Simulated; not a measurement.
# FeO (R-3m): bands and what follows from them, part 2 of 2

What do the bands of FeO (R-3m) imply? The runs give effective masses and transport coefficients.

DFT PBE+U (U_eff = 4 eV on Fe 3d), scalar-relativistic, plane waves, PAW. The steps go on from the part before.

## (5) States of the whole zone by energy, transport at constant relaxation time

Input file input.yaml:

```yaml
crystal:
  lattice:
    - [1.5176821106, 0.8762341751, 2.5157945753]
    - [-1.5176821106, 0.8762341751, 2.5157945753]
    - [0.0, -1.7524683502, 2.5157945753]
  atoms:
    - { symbol: Fe, position: [0.0, 0.0, 0.0], spin: 3.83 }
    - { symbol: O, position: [0.5, 0.5, 0.5] }
basis:
  ecutwfc: 420
  ecutrho_ratio: 4
kpoints:
  mp_grid: { grid: [10, 10, 10] }
hamiltonian:
  xc: pbe
  hubbard: { sites: [{ species: Fe, l: d, u_eff: 4.0 }] }
scf:
  occupations: { method: gaussian, width: 0.05 }
  lower_state_search: "off"
output:
  forces: true
  stress: true
  eigenvalues: true
  populations: true
  hubbard: { sites: [{ species: Fe, l: d }] }
  states_by_energy: { minimum_broadening: 0.05 }
magnetization:
  spin_polarized: true
checkpoint:
  read: start.run
  write: ck
  compress: false
  write_wavefunctions: false
  write_every: 100000
```

It reads its starting density from start.run, saved by an earlier run on this cell.

Started as:

```console
> dft run input.yaml --threads 4 --pin off --max-ram 9216MiB --backend cpu --events-out ev --progress --plain --runs-dir out
```

The program printed:

```text
Warning: RAYON_NUM_THREADS=4 ignored (pool sized by the plan → 4); use --threads N
Fe: projections on atomic orbitals take those of the free atom [Ne] 3s2 3p6 3d6 4s2, of charge +0.00 (hamiltonian.pseudopotentials.projection_atoms); the dataset's partial waves leave at most 1.1e-6 of an orbital's norm unspanned inside its sphere
O: projections on atomic orbitals take those of the free atom [He] 2s2 2p4, of charge +0.00 (hamiltonian.pseudopotentials.projection_atoms); the dataset's partial waves leave at most 1.9e-8 of an orbital's norm unspanned inside its sphere
Engine: dft, aarch64-unknown-linux-gnu
Pseudopotentials: kind: paw
Pseudopotential: Fe, paw, valence charge 16, recommended cutoff 420 eV (normal), Fe.paw
Pseudopotential: O, paw, valence charge 6, recommended cutoff 420 eV (normal), O.paw
Functional definition: PBE
  parameter kappa = 0.804
  parameter beta = 0.06672455060314922
  exchange = pbe_x(kappa = kappa, mu = beta*pi^2/3)
  correlation = pbe_c(beta = beta)
Crystal: 2 atoms, lattice volume = 20.074 Å³
Basis set: ecut = 420 eV, 399 PW (Γ), exchange–correlation on 48×48×48 points (8 copies of the dense FFT grid, shifted against one another)
Bands: 17, of which v1, the nominal top of the filled ones, is band 11 counted from 1 (10 counted from 0)
Symmetry: 12 space group operations
Space group: R-3m (ITA 166), of the structure as read, at distance tolerance 2.7e-5 Å
Magnetic group: BNS 166.97 (UNI 1327), of the structure as read, at distance tolerance 2.7e-5 Å
k-points: 116 of 1000
Non-local potential: Fe, projectors of the file, l = 0: 3, l = 1: 2, l = 2: 3, l = 3: 1
Non-local potential: O, projectors of the file, l = 0: 2, l = 1: 2, l = 2: 1
PAW form: soft (Blöchl's): semilocal exchange-correlation on the pseudo side does not see the compensation charge
PAW one-centre angular grid: Fe, 590 points (default); XC on 64 Gauss nodes
PAW one-centre angular grid: O, 110 points (default); XC on 64 Gauss nodes
Initial density: read from a saved state, or passed on in memory by an earlier SCF of this step, an earlier step, the calling program or the single point that the run made first
Starting moments: Σ|m| = 3.83 μB on 1 of 2 sites; this step starts from the density that it was given
Initial wavefunctions: pseudopotential atomic-orbital guess
Functional: x = pbe(κ = 0.804, μ = 0.2195149727645171), c = pbe(β = 0.06672455060314922)
iter 1 solved again at ethr=5.02e-9 eV; its pass at ethr=3.10e-3 eV (dr2=1.11e-6 eV) is discarded
SCF iter   1: F=—  HF=-5045.949242 eV  |F-HF|=—  |Δ(HF+E_count)|=         —  Δρ=1.82e-7 (↑1.82e-7 ↓1.26e-7)  dr2=6.21e-12  dr2_m=1.41e-12  M=4.000 μB ∫|m|=4.005 μB  β_m=0.30  ethr=5.02e-9  ⟨swp⟩=3.0  Hψ=28498  notcnv=0
eigensolver tolerance schedule: the retry pair's looser diagonalisation over-reported the residual by 177887.87 of it (diagonalisation noise at 0.41 of the residual, at the tolerance the schedule requests for it); recorded, not acted on — ethr = c·dr2/N_el stays at c = 1.0e-1
preconditioner: auto → none  [insulator: Δε(μ)=0.964 eV  Ē_g=14.743 eV  σ=0.050 eV  W_gap=1.00  n_scr=8 (ndim 8)  ℏωp=31.0 eV  f_vac=0.000  D(μ)=0.00/eV (n_scr^D=0)  ε∞_Penn≈5.4]
SCF iter   2: F=-5045.949242 eV  HF=-5045.949242 eV  |F-HF|=9.09e-13  |Δ(HF+E_count)|=  4.94e-10  Δρ=9.91e-8 (↑9.91e-8 ↓8.32e-8)  dr2=3.15e-12  dr2_m=6.64e-13  M=4.000 μB ∫|m|=4.005 μB  ethr=1.00e-12  ⟨swp⟩=4.9  Hψ=12968  notcnv=0
SCF 1 converged in 2 iterations: F = -5045.949242 eV  dr2 = 3.15e-12
NSCF: frozen V_eff on 8 k-points
SCF converged after 2 iterations
Magnetization: 4.0000 μB (13.0000 up, 9.0000 down)
Absolute magnetization: 4.0050 μB (∫|ρ↑−ρ↓|, with the PAW one-centre terms)
Spin contamination: 0.0053 ħ² per cell (⟨S²⟩ above its minimum at these occupations)
Per-site moments (μB) at R_I (Å): [(3.4835344280249583, 0.8898391739564345), (0.2081377139266085, 0.8898391739564345)]
Free energy (F): -5045.949242 eV
Harris-Foulkes:  -5045.949242 eV  (|F-HF|=9.09e-13)
Internal energy: -5045.949242 eV  (E = F + TS)
E sigma→0 (E₀):  -5045.949242 eV
Fermi energy:    14.131378 eV
--- Per-component energies (eV) ---
  E_band       = -276.819672
  E_kinetic    = 515.325773
  E_local      = -2604.377529  (includes V_loc(G=0)·N_el)
  E_nonlocal   = 281.367803
  E_hartree    = 1063.095468
  E_xc         = -188.093470
  E_vxc        = -241.172407  (∫ρ·V_xc dr)
  E_hubbard    = 0.657464  (on-site DFT+U / exact-exchange correction)
  E_vhub       = -11.220477  (the Hubbard potential's part of the band-sum identity)
  E_paw        = -1530.474997  (= ΣΔE_a)
  E_vpaw       = -342.937096  (= ΣTr[D̂ρ^β])
  E_aug_tail   = 0.003326  (compensation charges beyond the density's cutoff)
  E_ewald      = -2583.453079
  E_smearing   = -0.000000  (= −TS)
  E_closure    = 0.000000  (closes the sum)
  Σ components = -5045.949242   (vs F -5045.949242, Δ=0.00e0)
--- Forces (eV/Å), atoms counted from 1 ---
  atom   1  Fe     0.00000000     0.00000000     0.00000000
  atom   2  O      0.00000000     0.00000000    -0.00000000
  max |Σ_I F_I| component: 3.35e-30 eV/Å
--- Stress (GPa, compression-positive) ---
       14.501419       0.000000      -0.000000
        0.000000      14.501419       0.000000
       -0.000000       0.000000       5.001318
  P = ⅓ Tr σ = 11.3347 GPa (113.347 kbar)
--- Band table (eV; the first three rows and the last of 232) ---
  k-point 0 ↑: bands = ["-75.3826", "-41.9503", "-41.9503", "-40.3150", "-5.8910", "8.0622", "8.0622", "8.9554", "8.9554", "9.6501", "10.9953", "11.1183", "11.1183", "14.6109", "29.6151", "31.4444", "31.4444"]
  k-point 1 ↑: bands = ["-75.3821", "-41.9549", "-41.9510", "-40.3161", "-5.7879", "7.8787", "8.1325", "8.6119", "8.6553", "9.6549", "10.6132", "11.4326", "11.5057", "15.3415", "28.1741", "31.0470", "31.2241"]
  k-point 2 ↑: bands = ["-75.3807", "-41.9670", "-41.9529", "-40.3189", "-5.5059", "7.2797", "7.9715", "7.9872", "8.3210", "9.7095", "10.2082", "12.2083", "12.2487", "16.6886", "26.0130", "29.7411", "30.0461"]
  k-point 115 ↓: bands = ["-71.1066", "-37.4648", "-37.4648", "-36.8391", "-4.3129", "6.2488", "9.9764", "9.9764", "13.4433", "16.9324", "16.9324", "18.7050", "18.7050", "19.3819", "24.0166", "28.3633", "28.3633"]
Occupation matrices written to <dir>
--- Löwdin populations: 2 sites ---
  site symbol       q [e]    m [muB]
     0     Fe     14.7944     3.7070
     1      O      7.0814     0.2841
  spilling = 0.005649 (of n_electrons = 22.000000)
--- Occupation matrices: 1 shell (run DFT+U table (all-electron-ortho-atomic); ε = 3.07e-5) ---
  Fe0 d_3D: site group D3d (-3m)
  Fe0 d_3D up     Tr n = 4.9876  λ = 0.996 0.996 0.998 0.999 0.999  [2× xz 0.35 (Eg 1.00) Eg(1.00) | z2 1.00 (T2g 1.00) A1g(1.00) | 2× x2-y2 0.35 (T2g 1.00) Eg(1.00)]
  Fe0 d_3D dn     Tr n = 1.2801  λ = 0.047 0.047 0.110 0.110 0.967  [2× x2-y2 0.28 (T2g 0.99) Eg(1.00) | 2× xz 0.28 (Eg 0.99) Eg(1.00) | z2 1.00 (T2g 1.00) A1g(1.00)]
  Tr n, λ and their labels are of the run-group-symmetrised matrices; stabiliser: 12 of 24 elements of G0×{1,Θ} (closed), max defect 2.0e-15 at τ = 6.5e-6
```

It took 3.7 min on 4 threads of Arm Neoverse V1, shared host; peak memory 1.1 GiB.

This gives: volume 10.037 Å³/atom, pressure 11.33 GPa, gap on the mesh 0.96 eV, moments in the atoms' spheres Fe 3.48; O 0.21 μB.

A script then sums the file of states by energy over Fermi windows, for rigid-band transport at a constant relaxation time τ. Negative carriers are holes, and the chemical potential counts from the run's Fermi level:

| T (K) | electrons added (10¹⁹ cm⁻³) | chemical potential (eV) | σ/τ xx (10²⁰/Ω m s) | Seebeck xx (μV/K) | Seebeck zz (μV/K) | Lorenz xx (10⁻⁸ V²/K²) |
| --- | --- | --- | --- | --- | --- | --- |
| 600 | 1 | 0.545 | 0.00949 | -174 | -174 | 1.97 |
| 600 | -1 | -0.286 | 0.00281 | 568 | 561 | 2.05 |
| 600 | 10 | 0.888 | 0.0847 | -51 | -51 | 2.33 |
| 600 | -10 | -0.408 | 0.0281 | 372 | 365 | 2.05 |
| 600 | 100 | 1.471 | 0.369 | -57 | -68 | 2.96 |
| 600 | -100 | -0.553 | 0.279 | 191 | 184 | 2.02 |
| 900 | 1 | 0.506 | 0.00926 | -222 | -222 | 1.94 |
| 900 | -1 | -0.129 | 0.00271 | 625 | 619 | 2.15 |
| 900 | 10 | 0.877 | 0.0833 | -76 | -77 | 2.28 |
| 900 | -10 | -0.310 | 0.027 | 430 | 423 | 1.84 |
| 900 | 100 | 1.412 | 0.339 | -78 | -91 | 3.20 |
| 900 | -100 | -0.507 | 0.266 | 239 | 233 | 1.83 |

## (6) What came out

This closing draws on all 2 parts.

| quantity | value |
| --- | --- |
| mass at the valence edge, x y z | 1.77 1.27 0.66 |
| mass at the conduction edge, x y z | 0.28 0.28 0.27 |
| largest S²σ/τ along x | at 900 K with 100 × 10¹⁹ cm⁻³ holes, S = 239 μV/K |

In words: Electrons are lighter than the top holes: the harmonic means over x, y and z are 0.27 and 1.04. Among the cases computed, S²σ/τ along x is largest at 900 K for hole doping of 100 × 10¹⁹ cm⁻³. That is the edge of the range tried, not a located peak. The gap is the Kohn–Sham one, unshifted (where it is too small, thermally excited carriers are overstated). Open d and f shells can converge to several self-consistent states; these numbers belong to the ones reached here.
